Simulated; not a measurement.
# C₂H₅NSi: one molecule under many settings

Aim: run C₂H₅NSi under a spread of inputs, and see what each costs and gives.

Program: an electronic-structure code, Gaussian basis. Level of theory: the settings change from run to run. These are calculated values, not measurements.

**1. The geometry**

The geometry comes from an earlier relaxation with PBE0-D4 in a triple-zeta def2 set; it is a stationary point, not always the lowest conformer.

SMILES `C[SiH2]C#N`, 9 atoms, charge 0, spin multiplicity 1.

Atoms are counted from 1 here; the program's logs count them from 0.

Bond lengths: C1–Si2 1.859 Å, C1–H5 1.092 Å, C1–H6 1.092 Å, C1–H7 1.092 Å, Si2–C3 1.855 Å, Si2–H8 1.482 Å, Si2–H9 1.482 Å, C3–N4 1.152 Å. Angles: Si2–C1–H5 110.7°, Si2–C1–H6 110.7°, Si2–C1–H7 110.1°, H5–C1–H6 108.4°, H5–C1–H7 108.4°, H6–C1–H7 108.4°, C1–Si2–C3 108.8°, C1–Si2–H8 112.7°, C1–Si2–H9 112.7°, C3–Si2–H8 106.1°, C3–Si2–H9 106.1°, H8–Si2–H9 110.0°, Si2–C3–N4 178.8°.

**2. wPBEh/def2-mTZVPP**

Contents of in.yaml:

```yaml
crystal:
  periodic: [false, false, false]
  atoms:
    - {symbol: C, position_ang: [-0.671988, 0.931072, -0.497452]}
    - {symbol: Si, position_ang: [-0.146826, -0.554561, 0.488325]}
    - {symbol: C, position_ang: [1.638349, -0.910122, 0.129781]}
    - {symbol: N, position_ang: [2.747288, -1.112382, -0.107584]}
    - {symbol: H, position_ang: [-0.554071, 0.746110, -1.566809]}
    - {symbol: H, position_ang: [-0.072811, 1.803412, -0.229774]}
    - {symbol: H, position_ang: [-1.721898, 1.160394, -0.300882]}
    - {symbol: H, position_ang: [-0.893291, -1.779446, 0.117002]}
    - {symbol: H, position_ang: [-0.236353, -0.330778, 1.950292]}
basis:
  gaussian: {orbitals: def2-mTZVPP}
hamiltonian: {xc: {name: wPBEh}}
output: {forces: true}
```

Launch:

```console
> dft run in.yaml --threads 2 --pin off --events-out ev --progress --plain --max-ram 32768MiB --backend cpu
```

Output:

```text
Functional definition: wPBEh
  name "wPBEh"
  cite "Heyd, Scuseria & Ernzerhof, J. Chem. Phys. 118, 8207 (2003) doi:10.1063/1.1564060"
  cite "Krukau, Vydrov, Izmaylov & Scuseria, J. Chem. Phys. 125, 224106 (2006) doi:10.1063/1.2404663"
  cite "Heyd & Scuseria, J. Chem. Phys. 120, 7274 (2004) doi:10.1063/1.1668634"
  cite "Ernzerhof & Perdew, J. Chem. Phys. 109, 3313 (1998) doi:10.1063/1.476928"
  cite "Perdew, Burke & Ernzerhof, Phys. Rev. Lett. 77, 3865 (1996) doi:10.1103/PhysRevLett.77.3865"
  parent pbe
  parameter a = 0.25
  parameter omega = 0.11/bohr
  exchange = wpbe_x - a*pbe_x_sr(omega) + a*exact_x_sr(omega)
  correlation = pbe_c
1060 factors; integrals over basis functions are off by at most 1.3e-3 eV
94 factors; integrals over basis functions are off by at most 7.2e-7 eV
mean field evaluation 1: about -11509.6569 eV, gradient 5.9e1 eV
mean field evaluation 2: about -11501.3987 eV, gradient 8.0e1 eV
mean field evaluation 4: about -11517.1472 eV, gradient 4.0e0 eV
mean field evaluation 8: about -11517.3026 eV, gradient 2.7e-1 eV
mean field evaluation 16: about -11517.3028 eV, gradient 1.8e-5 eV
mean field -11517.30277486 eV, -423.2530702681 hartree, gradient 1.8e-5 eV, S^2 0.000000; 0 other end points of the search recorded, 0 dependent functions left out
the calculation of the forces begins
reference -11517.30281182 eV, -423.2530716260 hartree; 19, 19 occupied and 95, 95 virtual orbitals, 1060 factors
Total energy: -11517.30281182 eV, -423.2530716260 hartree
Atom 0 at    -0.671988     0.931072    -0.497452 Å, force    -0.014975     0.048979    -0.033354 eV/Å
Atom 1 at    -0.146826    -0.554561     0.488325 Å, force    -0.085413    -0.080225     0.094372 eV/Å
Atom 2 at     1.638349    -0.910122     0.129781 Å, force     0.027149    -0.005928    -0.005391 eV/Å
Atom 3 at     2.747288    -1.112382    -0.107584 Å, force     0.084354    -0.018043    -0.015953 eV/Å
Atom 4 at    -0.554071     0.746110    -1.566809 Å, force    -0.004015     0.013251    -0.020488 eV/Å
Atom 5 at    -0.072811     1.803412    -0.229774 Å, force     0.000542     0.023576    -0.007270 eV/Å
Atom 6 at    -1.721898     1.160394    -0.300882 Å, force    -0.017168     0.015019    -0.005830 eV/Å
Atom 7 at    -0.893291    -1.779446     0.117002 Å, force     0.008037     0.008708     0.005916 eV/Å
Atom 8 at    -0.236353    -0.330778     1.950292 Å, force     0.001490    -0.005337    -0.012001 eV/Å
Dipole moment:    -0.786734     0.293878     0.049573 e Å
```

Run time: 2.1 s. Hardware: 2 threads of AMD EPYC 7R13, shared host.

Largest force 0.150 eV/Å, dipole 4.04 D.

**3. B3LYP/cc-pVTZ-DK**

Options: D3(BJ) dispersion, relativity set to none, high accuracy.

Edit in.yaml of step 2 so:

```diff
@@ -13,4 +13,4 @@
 basis:
-  gaussian: {orbitals: def2-mTZVPP}
-hamiltonian: {xc: {name: wPBEh}}
-output: {forces: true}
+  gaussian: {orbitals: cc-pVTZ-DK}
+hamiltonian: {xc: {name: B3LYP}, dispersion: d3bj, pseudopotentials: {relativity: none}}
+accuracy: high
```

Same command.

Output:

```text
Functional definition: B3LYP
  name "B3LYP"
  cite "Stephens, Devlin, Chabalowski & Frisch, J. Phys. Chem. 98, 11623 (1994) doi:10.1021/j100096a001"
  cite "Becke, Phys. Rev. A 38, 3098 (1988) doi:10.1103/PhysRevA.38.3098"
  cite "Lee, Yang & Parr, Phys. Rev. B 37, 785 (1988) doi:10.1103/PhysRevB.37.785"
  cite "Vosko, Wilk & Nusair, Can. J. Phys. 58, 1200 (1980) doi:10.1139/p80-159"
  parameter a0 = 0.2
  parameter ax = 0.72
  parameter ac = 0.81
  exchange = (1 - a0 - ax)*slater_x + ax*b88_x + a0*exact_x
  correlation = (1 - ac)*vwn_rpa_c + ac*lyp_c
3365 factors; integrals over basis functions are off by at most 5.0e-9 eV
mean field evaluation 1: about -11512.8985 eV, gradient 6.5e1 eV
mean field evaluation 2: about -11503.6120 eV, gradient 8.6e1 eV
mean field evaluation 4: about -11521.5872 eV, gradient 5.3e0 eV
mean field evaluation 8: about -11521.7755 eV, gradient 2.9e-1 eV
mean field evaluation 16: about -11521.7757 eV, gradient 2.2e-5 eV
mean field -11521.77572269 eV, -423.4174480687 hartree, gradient 5.2e-8 eV, S^2 0.000000; 0 other end points of the search recorded, 0 dependent functions left out
reference -11521.77576552 eV, -423.4174496428 hartree; 19, 19 occupied and 175, 175 virtual orbitals, 3365 factors
WARN: the results are in doubt because the basis set is contracted for relativity, which is off
Total energy: -11522.08441157 eV, -423.4287921760 hartree
In doubt: the basis set is contracted for relativity, which is off
```

Run time: 11 s. Hardware: 2 threads of AMD EPYC 7R13, shared host; peak memory 1 GiB.

**4. wB97X/def2-SVP**

Options: the search for lower states set to full.

Edit in.yaml of step 3 so:

```diff
@@ -13,4 +13,5 @@
 basis:
-  gaussian: {orbitals: cc-pVTZ-DK}
-hamiltonian: {xc: {name: B3LYP}, dispersion: d3bj, pseudopotentials: {relativity: none}}
-accuracy: high
+  gaussian: {orbitals: def2-SVP}
+hamiltonian: {xc: {name: wB97X}}
+scf: {lower_state_search: full}
+output: {forces: true}
```

Same command.

Output:

```text
Functional definition: wB97X
  name "wB97X"
  cite "Chai & Head-Gordon, J. Chem. Phys. 128, 084106 (2008) doi:10.1063/1.2834918"
  cite "Becke, J. Chem. Phys. 107, 8554 (1997) doi:10.1063/1.475007"
  parameter omega = 0.3/bohr
  parameter cx = 0.157706
  parameter cx1 = 0.726479
  parameter cx2 = 1.04760
  parameter cx3 = -5.70635
  parameter cx4 = 13.2794
  parameter css1 = -4.33879
  parameter css2 = 18.2308
  parameter css3 = -31.7430
  parameter css4 = 17.2901
  parameter cos1 = 2.37031
  parameter cos2 = -11.3995
  parameter cos3 = 6.58405
  parameter cos4 = -3.78132
  # The coefficients of nought are those of the uniform gas.
  exchange = spin_sum(e_x_unif_sr(omega)*poly(b97_u_x, 1 - cx, cx1, cx2, cx3, cx4)) + cx*exact_x_sr(omega)
      + exact_x_lr(omega)
  correlation = spin_sum(e_c_pw_same_spin*poly(b97_u_same, 1, css1, css2, css3, css4))
      + integral(e_c_pw_opposite_spin*poly(b97_u_opposite, 1, cos1, cos2, cos3, cos4))
860 factors; integrals over basis functions are off by at most 1.3e-3 eV
262 factors; integrals over basis functions are off by at most 8.1e-6 eV
mean field evaluation 1: about -11512.5980 eV, gradient 4.1e1 eV
mean field evaluation 2: about -11512.7047 eV, gradient 4.0e1 eV
mean field evaluation 4: about -11516.4197 eV, gradient 8.1e0 eV
mean field evaluation 8: about -11516.5698 eV, gradient 3.9e-1 eV
mean field evaluation 16: about -11516.5703 eV, gradient 6.5e-5 eV
mean field -11516.57027874 eV, -423.2261515321 hartree, gradient 6.5e-5 eV, S^2 0.000000; 0 other end points of the search recorded, 0 dependent functions left out
the calculation of the forces begins
reference -11516.57025278 eV, -423.2261505781 hartree; 19, 19 occupied and 66, 66 virtual orbitals, 860 factors
Total energy: -11516.57025278 eV, -423.2261505781 hartree
Atom 0 at    -0.671988     0.931072    -0.497452 Å, force     0.027734    -0.140513     0.101100 eV/Å
Atom 1 at    -0.146826    -0.554561     0.488325 Å, force    -0.169534    -0.020392     0.077221 eV/Å
Atom 2 at     1.638349    -0.910122     0.129781 Å, force    -0.331919     0.070728     0.062597 eV/Å
Atom 3 at     2.747288    -1.112382    -0.107584 Å, force     0.669192    -0.128292    -0.138311 eV/Å
Atom 4 at    -0.554071     0.746110    -1.566809 Å, force     0.027034    -0.042419    -0.295124 eV/Å
Atom 5 at    -0.072811     1.803412    -0.229774 Å, force     0.157708     0.245028     0.068561 eV/Å
Atom 6 at    -1.721898     1.160394    -0.300882 Å, force    -0.277560     0.077202     0.038686 eV/Å
Atom 7 at    -0.893291    -1.779446     0.117002 Å, force    -0.074698    -0.082398    -0.022746 eV/Å
Atom 8 at    -0.236353    -0.330778     1.950292 Å, force    -0.027957     0.021055     0.108016 eV/Å
Dipole moment:    -0.734296     0.283314     0.039134 e Å
```

Run time: 3.1 s. Hardware: 2 threads of AMD EPYC 7R13, shared host.

Largest force 0.695 eV/Å, dipole 3.79 D.

**5. PBE0-DH/def2-mTZVP**

Options: coordinates scaled by 1.25, a grid of angular degree 47, relativity set to none, the search for lower states set to full.

Contents of in.yaml:

```yaml
crystal:
  periodic: [false, false, false]
  atoms:
    - {symbol: C, position_ang: [-0.839985, 1.163840, -0.621815]}
    - {symbol: Si, position_ang: [-0.183532, -0.693201, 0.610406]}
    - {symbol: C, position_ang: [2.047936, -1.137652, 0.162226]}
    - {symbol: N, position_ang: [3.434110, -1.390477, -0.134480]}
    - {symbol: H, position_ang: [-0.692589, 0.932638, -1.958511]}
    - {symbol: H, position_ang: [-0.091014, 2.254265, -0.287217]}
    - {symbol: H, position_ang: [-2.152372, 1.450493, -0.376103]}
    - {symbol: H, position_ang: [-1.116614, -2.224307, 0.146253]}
    - {symbol: H, position_ang: [-0.295441, -0.413473, 2.437865]}
basis:
  gaussian: {orbitals: def2-mTZVP, final_grid: {core_spheres: 20, valence_spheres: 16, degree: 47}}
hamiltonian: {xc: {name: PBE0-DH}, pseudopotentials: {relativity: none}}
scf: {lower_state_search: full}
output: {forces: true}
```

Launched as before.

Output:

```text
Functional definition: PBE0-DH
  name "PBE0-DH"
  cite "Brémond & Adamo, J. Chem. Phys. 135, 024106 (2011) doi:10.1063/1.3604569"
  cite "Perdew, Burke & Ernzerhof, Phys. Rev. Lett. 77, 3865 (1996) doi:10.1103/PhysRevLett.77.3865"
  parameter a = 1/2
  parameter c = 1/8
  exchange = (1 - a)*pbe_x + a*exact_x
  correlation = (1 - c)*pbe_c + c*(mp2_os + mp2_ss)
869 factors; integrals over basis functions are off by at most 1.0e-3 eV
mean field evaluation 1: about -11497.6047 eV, gradient 4.6e1 eV
mean field evaluation 2: about -11497.6556 eV, gradient 4.7e1 eV
mean field evaluation 4: about -11502.2129 eV, gradient 1.9e1 eV
mean field evaluation 8: about -11503.1497 eV, gradient 6.1e-1 eV
mean field evaluation 16: about -11503.1508 eV, gradient 7.1e-5 eV
mean field -11503.15078306 eV, -422.7329941618 hartree, gradient 8.7e-6 eV, S^2 0.000000; 0 other end points of the search recorded, 0 dependent functions left out; unrestricted orbitals would lower it
8 core orbitals not correlated: weight in the atoms' cores, before any rotation towards them, 1.000 or more for the frozen orbitals, at most 0.000 for the correlated occupied ones
reference -11503.15080576 eV, -422.7329949961 hartree; 11, 11 occupied and 75, 75 virtual orbitals, 869 factors
second order -22.30308339 eV of doubles, -0.00000000 eV of singles
the calculation of the forces begins
Total energy: -11505.93869119 eV, -422.8354478957 hartree
Atom 0 at    -0.839985     1.163840    -0.621815 Å, force    -0.364112     1.313930    -0.907784 eV/Å
Atom 1 at    -0.183532    -0.693201     0.610406 Å, force     0.099517     0.058800    -0.081579 eV/Å
Atom 2 at     2.047936    -1.137652     0.162226 Å, force    10.253666    -1.804291    -2.246771 eV/Å
Atom 3 at     3.434110    -1.390477    -0.134480 Å, force   -13.574128     2.477274     2.904326 eV/Å
Atom 4 at    -0.692589     0.932638    -1.958511 Å, force    -0.469875     0.695564     4.705847 eV/Å
Atom 5 at    -0.091014     2.254265    -0.287217 Å, force    -2.556598    -3.888785    -1.091369 eV/Å
Atom 6 at    -2.152372     1.450493    -0.376103 Å, force     4.539426    -1.110993    -0.755435 eV/Å
Atom 7 at    -1.116614    -2.224307     0.146253 Å, force     1.774705     2.757961     0.797542 eV/Å
Atom 8 at    -0.295441    -0.413473     2.437865 Å, force     0.297397    -0.499460    -3.324777 eV/Å
Dipole moment:    -1.110928     0.370768     0.104961 e Å
```

It took 6 s on 2 threads of AMD EPYC 7R13, shared host.

Largest force 14.101 eV/Å, dipole 5.65 D.

[end of part 1 of 2]
